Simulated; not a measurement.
# VF3: energies, forces and stress near the listed structure

How do energy, forces, pressure and gap of VF3 change under swapped elements, distortions that keep the symmetry? Each case is one self-consistent run.

Computed with an electronic-structure code (DFT PBE, scalar-relativistic, plane waves, PAW, unless a step's input says otherwise).

1 further run of the same task is left out (it didn't finish).

**1. Starting point**

Symmetry: R-3c, No. 167, trigonal system. Conventional cell: a = 5.168 Å, b = 5.168 Å, c = 13.438 Å, α = 90.00°, β = 90.00°, γ = 120.00°. V (site symmetry -3) has 6 F at 1.94 Å as nearest neighbours. F (site symmetry 2) has 2 V at 1.94 Å as nearest neighbours.

As a file:

```cif
data_structure
_symmetry_space_group_name_H-M 'P 1'
_symmetry_Int_Tables_number 1
_cell_length_a 5.3821
_cell_length_b 5.3821
_cell_length_c 5.3821
_cell_angle_alpha 57.385
_cell_angle_beta 57.385
_cell_angle_gamma 57.385
_cell_volume 103.61
loop_
_atom_site_label
_atom_site_type_symbol
_atom_site_fract_x
_atom_site_fract_y
_atom_site_fract_z
_atom_site_occupancy
V1 V 0.50000 0.50000 0.50000 1
V2 V 0.00000 0.00000 0.00000 1
F1 F 0.15010 0.34990 0.75000 1
F2 F 0.75000 0.15010 0.34990 1
F3 F 0.34990 0.75000 0.15010 1
F4 F 0.84990 0.65010 0.25000 1
F5 F 0.25000 0.84990 0.65010 1
F6 F 0.65010 0.25000 0.84990 1
```

The structure comes from the Crystallography Open Database.

**2. A distortion that keeps the symmetry**

Against the listed cell: strain xx, yy, zz, yz, xz, xy = -3.6, -3.6, -2.1, +0.0, +0.0, +0.0 %; atoms moved by 0.06 Å root mean square, at most 0.07 Å.

input.yaml

```yaml
crystal:
  lattice:
    - [2.4915187889, 1.4384790434, 4.3862047293]
    - [-2.4915187889, 1.4384790434, 4.3862047293]
    - [0.0, -2.8769580869, 4.3862047293]
  atoms:
    - { symbol: V, position: [0.5, 0.5, 0.5], spin: 1.68 }
    - { symbol: V, position: [0.0, 0.0, 0.0], spin: 1.68 }
    - { symbol: F, position: [0.1366940348, 0.3633059652, 0.75] }
    - { symbol: F, position: [0.75, 0.1366940348, 0.3633059652] }
    - { symbol: F, position: [0.3633059652, 0.75, 0.1366940348] }
    - { symbol: F, position: [0.8633059652, 0.6366940348, 0.25] }
    - { symbol: F, position: [0.25, 0.8633059652, 0.6366940348] }
    - { symbol: F, position: [0.6366940348, 0.25, 0.8633059652] }
basis:
  ecutwfc: 420
kpoints:
  mp_grid: { grid: [9, 9, 9] }
hamiltonian:
  xc: pbe
scf:
  occupations: { method: gaussian, width: 0.1 }
output:
  forces: true
  stress: true
  eigenvalues: true
  populations: true
magnetization:
  spin_polarized: true
```

On the command line:

```bash
dft run input.yaml --threads 1 --pin off --max-ram 2560MiB --backend cpu --events-out ev --progress --plain --runs-dir out
```

Standard output:

```text
Warning: RAYON_NUM_THREADS=1 ignored (pool sized by the plan → 1); use --threads N
Engine: dft, x86_64-unknown-linux-gnu
Pseudopotentials: kind: paw
Pseudopotential: V, paw, valence charge 13, recommended cutoff 420 eV (normal), V.paw
Pseudopotential: F, paw, valence charge 7, recommended cutoff 420 eV (normal), F.paw
Functional definition: PBE
  parameter kappa = 0.804
  parameter beta = 0.06672455060314922
  exchange = pbe_x(kappa = kappa, mu = beta*pi^2/3)
  correlation = pbe_c(beta = beta)
Crystal: 8 atoms, lattice volume = 94.321 Å³
Basis set: ecut = 420 eV, 1863 PW (Γ), exchange–correlation on 72×72×72 points (8 copies of the dense FFT grid, shifted against one another)
Bands: 44, of which v1, the nominal top of the filled ones, is band 34 counted from 1 (33 counted from 0)
Symmetry: 12 space group operations
Space group: R-3c (ITA 167), of the structure as read, at distance tolerance 4.6e-5 Å
Magnetic group: BNS 167.103 (UNI 1333), of the structure as read, at distance tolerance 4.6e-5 Å
k-points: 85 of 729
Non-local potential: V, projectors of the file, l = 0: 3, l = 1: 2, l = 2: 3, l = 3: 1
Non-local potential: F, projectors of the file, l = 0: 2, l = 1: 2, l = 2: 1
PAW form: soft (Blöchl's): semilocal exchange-correlation on the pseudo side does not see the compensation charge
PAW one-centre angular grid: V, 590 points (default); XC on 64 Gauss nodes
PAW one-centre angular grid: F, 110 points (default); XC on 64 Gauss nodes
Initial density: superposition of atomic densities (chi_scale 0.1, normalization cell, long waves kept (reshape's long-wave potential 0.01 eV rms))
Starting moments: Σ|m| = 3.36 μB on 2 of 8 sites
Initial wavefunctions: pseudopotential atomic-orbital guess
Functional: x = pbe(κ = 0.804, μ = 0.2195149727645171), c = pbe(β = 0.06672455060314922)
SCF iter   1: F=—  HF=-10683.575227 eV  |F-HF|=—  |Δ(HF+E_count)|=         —  Δρ=1.03e-1 (↑1.03e-1 ↓4.77e-2)  dr2=2.05e1  dr2_m=1.05e0  M=4.000 μB ∫|m|=4.228 μB  β_m=0.30  ethr=3.10e-3  ⟨swp⟩=6.2  Hψ=27953  notcnv=0
Mixer restart at iter 1: flushing history
preconditioner: auto → Kerker (q_TF=auto, 2.583 Å⁻¹)  [metal: Δε(μ)=0.001 eV  Ē_g=11.974 eV  σ=0.100 eV  W_gap=0.00  n_scr=26 (ndim 8)  ℏωp=27.6 eV  f_vac=0.076  D(μ)=5.14/eV (n_scr^D=58)]
spin=Collinear: Kerker preconditioning applied to the charge; magnetization (m = ρ↑ − ρ↓) channel mixes plain (no charge-response kernel on spin).
SCF iter   2: F=—  HF=-10682.598023 eV  |F-HF|=—  |Δ(HF+E_count)|=   9.77e-1  Δρ=5.52e-2 (↑5.52e-2 ↓2.20e-2)  dr2=6.64e0  dr2_m=3.86e-1  M=4.000 μB ∫|m|=4.150 μB  β_m=0.45  ethr=3.10e-3  ⟨swp⟩=3.0  Hψ=17064  notcnv=0  defer=526
SCF iter   3: F=—  HF=-10681.458458 eV  |F-HF|=—  |Δ(HF+E_count)|=    1.14e0  Δρ=1.62e-2 (↑1.62e-2 ↓1.09e-2)  dr2=1.17e0  dr2_m=2.56e-2  M=4.000 μB ∫|m|=4.106 μB  β_m=0.67  ethr=3.10e-3  ⟨swp⟩=2.6  Hψ=15735  notcnv=0  defer=515
SCF iter   4: F=—  HF=-10681.025601 eV  |F-HF|=—  |Δ(HF+E_count)|=   4.33e-1  Δρ=8.41e-3 (↑8.41e-3 ↓5.40e-3)  dr2=1.72e-1  dr2_m=4.90e-3  M=4.000 μB ∫|m|=4.089 μB  β_m=0.83  ethr=1.72e-3  ⟨swp⟩=3.3  Hψ=15878  notcnv=0  defer=513
SCF iter   5: F=—  HF=-10681.074879 eV  |F-HF|=—  |Δ(HF+E_count)|=   4.93e-2  Δρ=1.84e-3 (↑1.72e-3 ↓1.84e-3)  dr2=1.58e-2  dr2_m=1.01e-4  M=4.000 μB ∫|m|=4.087 μB  β_m=0.92  ethr=2.53e-4  ⟨swp⟩=2.4  Hψ=13602  notcnv=0  defer=513
SCF iter   6: F=—  HF=-10681.086471 eV  |F-HF|=—  |Δ(HF+E_count)|=   1.16e-2  Δρ=1.25e-3 (↑1.25e-3 ↓8.72e-4)  dr2=4.65e-3  dr2_m=5.28e-5  M=4.000 μB ∫|m|=4.086 μB  β_m=0.96  ethr=2.32e-5  ⟨swp⟩=2.1  Hψ=12815  notcnv=0  defer=513
SCF iter   7: F=—  HF=-10681.088802 eV  |F-HF|=—  |Δ(HF+E_count)|=   2.33e-3  Δρ=3.44e-4 (↑3.41e-4 ↓3.44e-4)  dr2=4.04e-4  dr2_m=8.96e-6  M=4.000 μB ∫|m|=4.085 μB  β_m=0.98  ethr=6.84e-6  ⟨swp⟩=2.0  Hψ=12556  notcnv=0  defer=513
SCF iter   8: F=—  HF=-10681.089296 eV  |F-HF|=—  |Δ(HF+E_count)|=   4.94e-4  Δρ=1.07e-4 (↑9.38e-5 ↓1.07e-4)  dr2=2.51e-5  dr2_m=1.68e-7  M=4.000 μB ∫|m|=4.085 μB  β_m=0.99  ethr=5.95e-7  ⟨swp⟩=2.0  Hψ=10922  notcnv=0  defer=513
SCF iter   9: F=—  HF=-10681.089343 eV  |F-HF|=—  |Δ(HF+E_count)|=   4.74e-5  Δρ=2.73e-5 (↑2.73e-5 ↓2.62e-5)  dr2=3.10e-6  dr2_m=6.78e-9  M=4.000 μB ∫|m|=4.085 μB  β_m=0.99  ethr=3.70e-8  ⟨swp⟩=2.0  Hψ=10662  notcnv=0  defer=513
SCF iter  10: F=—  HF=-10681.089349 eV  |F-HF|=—  |Δ(HF+E_count)|=   5.57e-6  Δρ=5.85e-6 (↑5.85e-6 ↓4.29e-6)  dr2=6.07e-8  dr2_m=3.98e-9  M=4.000 μB ∫|m|=4.085 μB  β_m=1.00  ethr=4.57e-9  ⟨swp⟩=2.0  Hψ=11091  notcnv=0  defer=513
SCF iter  11: F=-10681.089349 eV  HF=-10681.089349 eV  |F-HF|=4.21e-9  |Δ(HF+E_count)|=   1.16e-7  Δρ=1.59e-6 (↑1.59e-6 ↓1.02e-6)  dr2=3.99e-9  dr2_m=2.38e-10  M=4.000 μB ∫|m|=4.085 μB  ethr=8.93e-11  ⟨swp⟩=8.5  Hψ=28262  notcnv=0
SCF 1 converged in 11 iterations: F = -10681.089349 eV  dr2 = 3.99e-9
SCF converged after 11 iterations
Magnetization: 4.0000 μB (36.0000 up, 32.0000 down)
Absolute magnetization: 4.0926 μB (∫|ρ↑−ρ↓|, with the PAW one-centre terms)
Spin contamination: 0.0168 ħ² per cell (⟨S²⟩ above its minimum at these occupations)
Per-site moments (μB) at R_I (Å): [(1.4903939378096371, 0.7816225764144019), (1.4903939378096374, 0.781622576414402), (0.010922188765505145, 0.781622576414402), (0.010922188765504886, 0.7816225764144019), (0.010922188765504756, 0.7816225764144021), (0.010922188765505025, 0.781622576414402), (0.01092218876550475, 0.7816225764144022), (0.010922188765504867, 0.7816225764144021)]
Free energy (F): -10681.089349 eV
Harris-Foulkes:  -10681.089349 eV  (|F-HF|=4.21e-9)
Internal energy: -10681.066013 eV  (E = F + TS)
E sigma→0 (E₀):  -10681.077681 eV
Entropy (-TS):   -0.023336 eV (-2.917 meV/atom)
Fermi energy:    7.169055 eV
--- Per-component energies (eV) ---
  E_band       = -775.650793
  E_kinetic    = 1910.991866
  E_local      = -6641.332758  (includes V_loc(G=0)·N_el)
  E_nonlocal   = 352.830862
  E_hartree    = 2667.385659
  E_xc         = -736.654722
  E_vxc        = -940.344481  (∫ρ·V_xc dr)
  E_paw        = -3430.739058  (= ΣΔE_a)
  E_vpaw       = -792.578544  (= ΣTr[D̂ρ^β])
  E_aug_tail   = 0.013040  (compensation charges beyond the density's cutoff)
  E_ewald      = -4803.560902
  E_smearing   = -0.023336  (= −TS)
  E_closure    = 0.000000  (closes the sum)
  Σ components = -10681.089349   (vs F -10681.089349, Δ=0.00e0)
--- Forces (eV/Å), atoms counted from 1 ---
  atom   1  V      0.00000000     0.00000000    -0.00000000
  atom   2  V      0.00000000     0.00000000    -0.00000000
  atom   3  F     -0.41814427    -0.00000000     0.00000000
  atom   4  F      0.20907213    -0.36212356    -0.00000000
  atom   5  F      0.20907213     0.36212356     0.00000000
  atom   6  F      0.41814427     0.00000000    -0.00000000
  atom   7  F     -0.20907213     0.36212356     0.00000000
  atom   8  F     -0.20907213    -0.36212356    -0.00000000
  max |Σ_I F_I| component: 1.11e-16 eV/Å
--- Stress (GPa, compression-positive) ---
       11.975955      -0.000000       0.000000
       -0.000000      11.975955      -0.000000
        0.000000      -0.000000      12.626990
  P = ⅓ Tr σ = 12.1930 GPa (121.930 kbar)
--- Band table (eV; the first three rows and the last of 170) ---
  k-point 0 ↑: bands = ["-58.8734", "-58.8668", "-32.8899", "-32.8043", "-32.8043", "-32.7992", "-32.7222", "-32.7222", "-18.3586", "-17.7201", "-17.7201", "-17.3570", "-17.3191", "-17.3191", "-1.4613", "-1.2537", "-1.2537", "-0.6897", "-0.6294", "-0.6294", "-0.1202", "-0.1202", "0.1384", "1.2862", "1.7551", "1.8197", "1.8197", "2.0069", "2.0069", "2.0293", "2.1259", "2.1259", "6.1970", "6.1970", "6.2884", "7.3043", "7.3043", "7.7286", "8.8566", "8.8566", "11.1606", "11.1606", "11.3910", "16.5308"]
  k-point 1 ↑: bands = ["-58.8732", "-58.8669", "-32.8872", "-32.8020", "-32.8020", "-32.8019", "-32.7248", "-32.7248", "-18.3282", "-17.7109", "-17.7092", "-17.3705", "-17.3476", "-17.3328", "-1.4191", "-1.2106", "-1.2048", "-0.6636", "-0.6071", "-0.6037", "-0.1672", "-0.1049", "0.1219", "1.2667", "1.6555", "1.7704", "1.8192", "1.9289", "1.9580", "1.9837", "2.1252", "2.1521", "6.2505", "6.2595", "6.3436", "7.3161", "7.3170", "7.6881", "8.8823", "8.8988", "11.0761", "11.0818", "11.5757", "16.5801"]
  k-point 2 ↑: bands = ["-58.8726", "-58.8675", "-32.8794", "-32.8099", "-32.7952", "-32.7949", "-32.7324", "-32.7320", "-18.2406", "-17.6849", "-17.6780", "-17.4430", "-17.3943", "-17.3713", "-1.3020", "-1.0893", "-1.0741", "-0.5843", "-0.5499", "-0.5137", "-0.2832", "-0.0737", "0.0749", "1.1733", "1.3991", "1.4242", "1.8143", "1.8879", "1.8988", "1.9520", "2.1112", "2.1613", "6.3999", "6.4206", "6.4940", "7.3173", "7.3185", "7.5715", "8.9898", "9.0451", "10.8305", "10.8588", "12.0998", "16.4651"]
  k-point 84 ↓: bands = ["-56.9106", "-56.9102", "-31.0471", "-31.0410", "-30.8227", "-30.8188", "-30.7971", "-30.7900", "-17.8574", "-17.8034", "-17.5051", "-17.4950", "-17.4577", "-17.4188", "-0.8720", "-0.6596", "-0.6383", "-0.3587", "-0.3250", "-0.1008", "0.2329", "0.2593", "0.5001", "0.7704", "0.7885", "0.8472", "1.7064", "1.7481", "1.9608", "2.0152", "2.0234", "2.0472", "8.9124", "8.9608", "9.2149", "9.2992", "9.3280", "9.3308", "10.4748", "10.5960", "10.9754", "11.0812", "14.0707", "14.3583"]
--- Löwdin populations: 8 sites ---
  site symbol       q [e]    m [muB]
     0      V     11.5496     1.9598
     1      V     11.5496     1.9598
     2      F      7.4565     0.0078
     3      F      7.4565     0.0078
     4      F      7.4565     0.0078
     5      F      7.4565     0.0078
     6      F      7.4565     0.0078
     7      F      7.4565     0.0078
  spilling = 0.002376 (of n_electrons = 68.000000)
```

Wall time 38 s (1 thread of an x86-64 CPU, shared host); peak memory 0.83 GiB.

Per atom:

```csv
atom,moment in the atom's sphere (μB),Löwdin electrons
V1,1.49,11.55
V2,1.49,11.55
F3,0.01,7.46
F4,0.01,7.46
F5,0.01,7.46
F6,0.01,7.46
F7,0.01,7.46
F8,0.01,7.46
```

The Löwdin counts miss 0.16 of the 68 electrons, which the atomic orbitals do not span, so they are no charges.

**3. Substitution of an element, cell strained: F → Br, first probe**

Against the listed cell: Br takes all sites of F, and lengths are scaled by 1.350 as a first guess of the size; strain xx, yy, zz, yz, xz, xy = -1.6, -1.6, -4.6, +0.0, +0.0, +0.0 %; atoms moved by 0.15 Å root mean square, at most 0.17 Å.

input.yaml

```yaml
crystal:
  lattice:
    - [3.431329981, 1.9810792882, 5.7667521526]
    - [-3.431329981, 1.9810792882, 5.7667521526]
    - [0.0, -3.9621585765, 5.7667521526]
  atoms:
    - { symbol: V, position: [0.5, 0.5, 0.5], spin: 2.0 }
    - { symbol: V, position: [0.0, 0.0, 0.0], spin: 2.0 }
    - { symbol: Br, position: [0.183614913, 0.316385087, 0.75] }
    - { symbol: Br, position: [0.75, 0.183614913, 0.316385087] }
    - { symbol: Br, position: [0.316385087, 0.75, 0.183614913] }
    - { symbol: Br, position: [0.816385087, 0.683614913, 0.25] }
    - { symbol: Br, position: [0.25, 0.816385087, 0.683614913] }
    - { symbol: Br, position: [0.683614913, 0.25, 0.816385087] }
basis:
  ecutwfc: 420
kpoints:
  mp_grid: { grid: [3, 3, 3] }
hamiltonian:
  xc: pbe
scf:
  occupations: { method: gaussian, width: 0.1 }
  lower_state_search: "off"
output:
  forces: true
  stress: true
  eigenvalues: true
  populations: true
magnetization:
  spin_polarized: true
```

On the command line:

```bash
dft run input.yaml --threads 1 --pin off --max-ram 2560MiB --backend cpu --events-out ev --progress --plain --runs-dir out
```

Standard output:

```text
[... 47 lines left out ...]
SCF 1 converged in 16 iterations: F = -22529.305292 eV  dr2 = 8.11e-10
SCF converged after 16 iterations
an eigenvalue changed by more than its tolerance at an iteration that met the thresholds in force, so the SCF went on 1 time: the last check found none over its tolerance
Magnetization: 4.0000 μB (36.0000 up, 32.0000 down)
Absolute magnetization: 4.5213 μB (∫|ρ↑−ρ↓|, with the PAW one-centre terms)
Spin contamination: 0.1014 ħ² per cell (⟨S²⟩ above its minimum at these occupations)
Per-site moments (μB) at R_I (Å): [(1.7836401550338734, 1.0280019016449338), (1.7836401550338732, 1.0280019016449338), (-0.02544146567755329, 1.0280019016449338), (-0.025441465677553596, 1.0280019016449338), (-0.025441465677553583, 1.0280019016449338), (-0.025441465677553215, 1.0280019016449338), (-0.02544146567755327, 1.0280019016449342), (-0.0254414656775534, 1.0280019016449342)]
Free energy (F): -22529.305292 eV
Harris-Foulkes:  -22529.305292 eV  (|F-HF|=8.33e-10)
Internal energy: -22529.259958 eV  (E = F + TS)
E sigma→0 (E₀):  -22529.282625 eV
Entropy (-TS):   -0.045333 eV (-5.667 meV/atom)
Fermi energy:    3.912260 eV
--- Per-component energies (eV) ---
  E_band       = -743.203323
  E_kinetic    = 1470.632818
  E_local      = -5657.958315  (includes V_loc(G=0)·N_el)
  E_nonlocal   = 336.944406
  E_hartree    = 2261.881767
  E_xc         = -1844.859614
  E_vxc        = -947.957931  (∫ρ·V_xc dr)
  E_paw        = -15708.339914  (= ΣΔE_a)
  E_vpaw       = -468.628247  (= ΣTr[D̂ρ^β])
  E_aug_tail   = 0.000533  (compensation charges beyond the density's cutoff)
  E_ewald      = -3387.561641
  E_smearing   = -0.045333  (= −TS)
  E_closure    = 0.000000  (closes the sum)
  Σ components = -22529.305292   (vs F -22529.305292, Δ=0.00e0)
--- Forces (eV/Å), atoms counted from 1 ---
  atom   1  V      0.00000000     0.00000000     0.00000000
  atom   2  V      0.00000000    -0.00000000     0.00000000
  atom   3  Br    -0.49021550     0.00000000    -0.00000000
  atom   4  Br     0.24510775    -0.42453908    -0.00000000
  atom   5  Br     0.24510775     0.42453908     0.00000000
  atom   6  Br     0.49021550    -0.00000000     0.00000000
  atom   7  Br    -0.24510775     0.42453908     0.00000000
  atom   8  Br    -0.24510775    -0.42453908    -0.00000000
  max |Σ_I F_I| component: 1.11e-16 eV/Å
--- Stress (GPa, compression-positive) ---
        2.991809       0.000000      -0.000000
        0.000000       2.991809       0.000000
       -0.000000       0.000000       2.167432
  P = ⅓ Tr σ = 2.7170 GPa (27.170 kbar)
--- Band table (eV; the first three rows and the last of 12) ---
  k-point 0 ↑: bands = ["-61.5508", "-61.5507", "-35.4779", "-35.4768", "-35.3639", "-35.3639", "-35.3628", "-35.3628", "-11.6214", "-10.7569", "-10.7412", "-10.7412", "-10.6028", "-10.6028", "-2.5332", "-0.6066", "-0.6066", "-0.5314", "-0.4714", "-0.4714", "-0.3826", "-0.3380", "-0.3380", "1.8799", "2.1319", "2.1319", "2.4662", "2.5702", "2.5702", "2.5836", "2.7572", "2.7572", "2.9615", "2.9615", "3.1084", "3.7432", "3.7432", "4.2141", "4.5067", "4.5067", "7.1467", "7.1467", "8.1902", "8.8887"]
  k-point 1 ↑: bands = ["-61.5508", "-61.5508", "-35.4776", "-35.4770", "-35.3636", "-35.3636", "-35.3631", "-35.3631", "-11.4269", "-10.9916", "-10.7205", "-10.7124", "-10.6418", "-10.6405", "-1.9890", "-1.0389", "-0.5293", "-0.5260", "-0.3646", "-0.3429", "-0.0430", "0.0799", "0.1008", "1.1022", "1.1393", "1.1600", "2.1815", "2.2173", "2.2966", "2.5719", "2.6941", "2.7548", "3.3966", "3.4282", "3.5476", "3.8508", "3.9070", "4.0386", "4.8903", "4.9745", "6.1649", "6.2546", "9.0203", "9.8073"]
  k-point 2 ↑: bands = ["-61.5508", "-61.5508", "-35.4776", "-35.4770", "-35.3639", "-35.3634", "-35.3633", "-35.3628", "-11.3990", "-10.8908", "-10.7739", "-10.7662", "-10.7346", "-10.5866", "-1.9933", "-1.0460", "-0.4816", "-0.4378", "-0.3789", "-0.3460", "-0.0604", "0.3604", "0.3937", "1.1193", "1.1843", "1.2679", "1.7046", "2.0997", "2.2142", "2.3954", "2.4047", "2.8309", "2.8986", "3.5482", "3.7009", "3.9355", "3.9603", "4.1747", "4.5158", "5.1717", "5.2138", "7.1377", "9.5217", "10.1424"]
  k-point 5 ↓: bands = ["-59.6377", "-59.6377", "-33.7560", "-33.7560", "-33.3896", "-33.3896", "-33.3887", "-33.3887", "-11.1888", "-11.1749", "-10.8132", "-10.7519", "-10.6905", "-10.6417", "-1.2854", "-1.2343", "-0.2472", "-0.1113", "-0.1073", "-0.0077", "0.1560", "0.3847", "0.6358", "1.3854", "1.4417", "1.5344", "1.6209", "1.6322", "2.0445", "2.2843", "2.3773", "2.6555", "5.1347", "5.3500", "5.4269", "5.6677", "5.7333", "5.7394", "5.8992", "6.0050", "6.7868", "7.1623", "10.7751", "10.8626"]
--- Löwdin populations: 8 sites ---
  site symbol       q [e]    m [muB]
     0      V     12.2393     2.1009
     1      V     12.2393     2.1009
     2     Br      7.2065    -0.0433
     3     Br      7.2065    -0.0433
     4     Br      7.2065    -0.0433
     5     Br      7.2065    -0.0433
     6     Br      7.2065    -0.0433
     7     Br      7.2065    -0.0433
  spilling = 0.004149 (of n_electrons = 68.000000)
```

Run time: 10 s. Hardware: 1 thread of an x86-64 CPU, shared host; peak memory 0.67 GiB.

By site:

```csv
atom,moment in the atom's sphere (μB),Löwdin electrons
V1,1.78,12.24
V2,1.78,12.24
Br3,-0.03,7.21
Br4,-0.03,7.21
Br5,-0.03,7.21
Br6,-0.03,7.21
Br7,-0.03,7.21
Br8,-0.03,7.21
```

The Löwdin counts miss 0.28 of the 68 electrons, which the atomic orbitals do not span, so they are no charges.

(Part 1 of 2 ends here.)
